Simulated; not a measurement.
## GaGe3: the effect of target pressure

Crystal: GaGe3.

```
CELL_PARAMETERS angstrom
4.27847 0.00000 0.00000
0.00000 4.27847 0.00000
0.00000 0.00000 4.27847
ATOMIC_POSITIONS crystal
Ge 0.50000 0.50000 0.00000
Ge 0.50000 0.00000 0.50000
Ge 0.00000 0.50000 0.50000
Ga 0.00000 0.00000 0.00000
```

The cell comes from a database or a generator and needn't be the stable form of this composition.

Alike in all runs:

- Program: an electronic-structure code
- Task: relaxation of cell and atoms
- Functional: PBEsol
- Potentials or basis: built-in PAW
- Cutoff: 420 eV (not typed: the program's choice for these potentials)
- k mesh: 6 × 6 × 6
- Occupations: fermi-dirac, width 0.05 eV
- Spin: no spin polarisation

Each run relaxes the cell or the atoms first.

```csv
target pressure,relaxed volume (Å³/atom)
0 GPa,18.46
2 GPa,17.94
5 GPa,?
10 GPa,16.43
20 GPa,15.23
30 GPa,14.37
```

Q: What does the run with target pressure 5 GPa give?

A: Relaxed volume 17.29 Å³/atom.

Worked out: In Murnaghan's law V^(-B') rises as a straight line in P. The other rows fit best with B' = 4.4, V0 = 18.46 Å³/atom and B0 = 66 GPa, which gives 17.29 Å³/atom at 5 GPa, against the run's 17.29.

Caveats: the plane-wave basis is chosen anew once the cell has moved, so the energies of steps on either side of that aren't comparable; the PAW data sets come from PBE, with cores solved anew for the run's functional, which leaves a small shift of forces and pressure; the volume moved by over 15 % (some runs).

Run times: 6 timed runs behind this (PBEsol cell relaxation; inputs of 4 atoms) took 4.4 to 5.8 s of wall time each (median 4.6 s), on 2 threads of Intel Xeon 6975P-C (Granite Rapids). Launch command: `dft run input.yaml --threads 2 --pin off --max-ram 5632MiB --backend cpu --events-out ev --progress --plain --runs-dir out`. The hosts were shared, and the program was a development build.
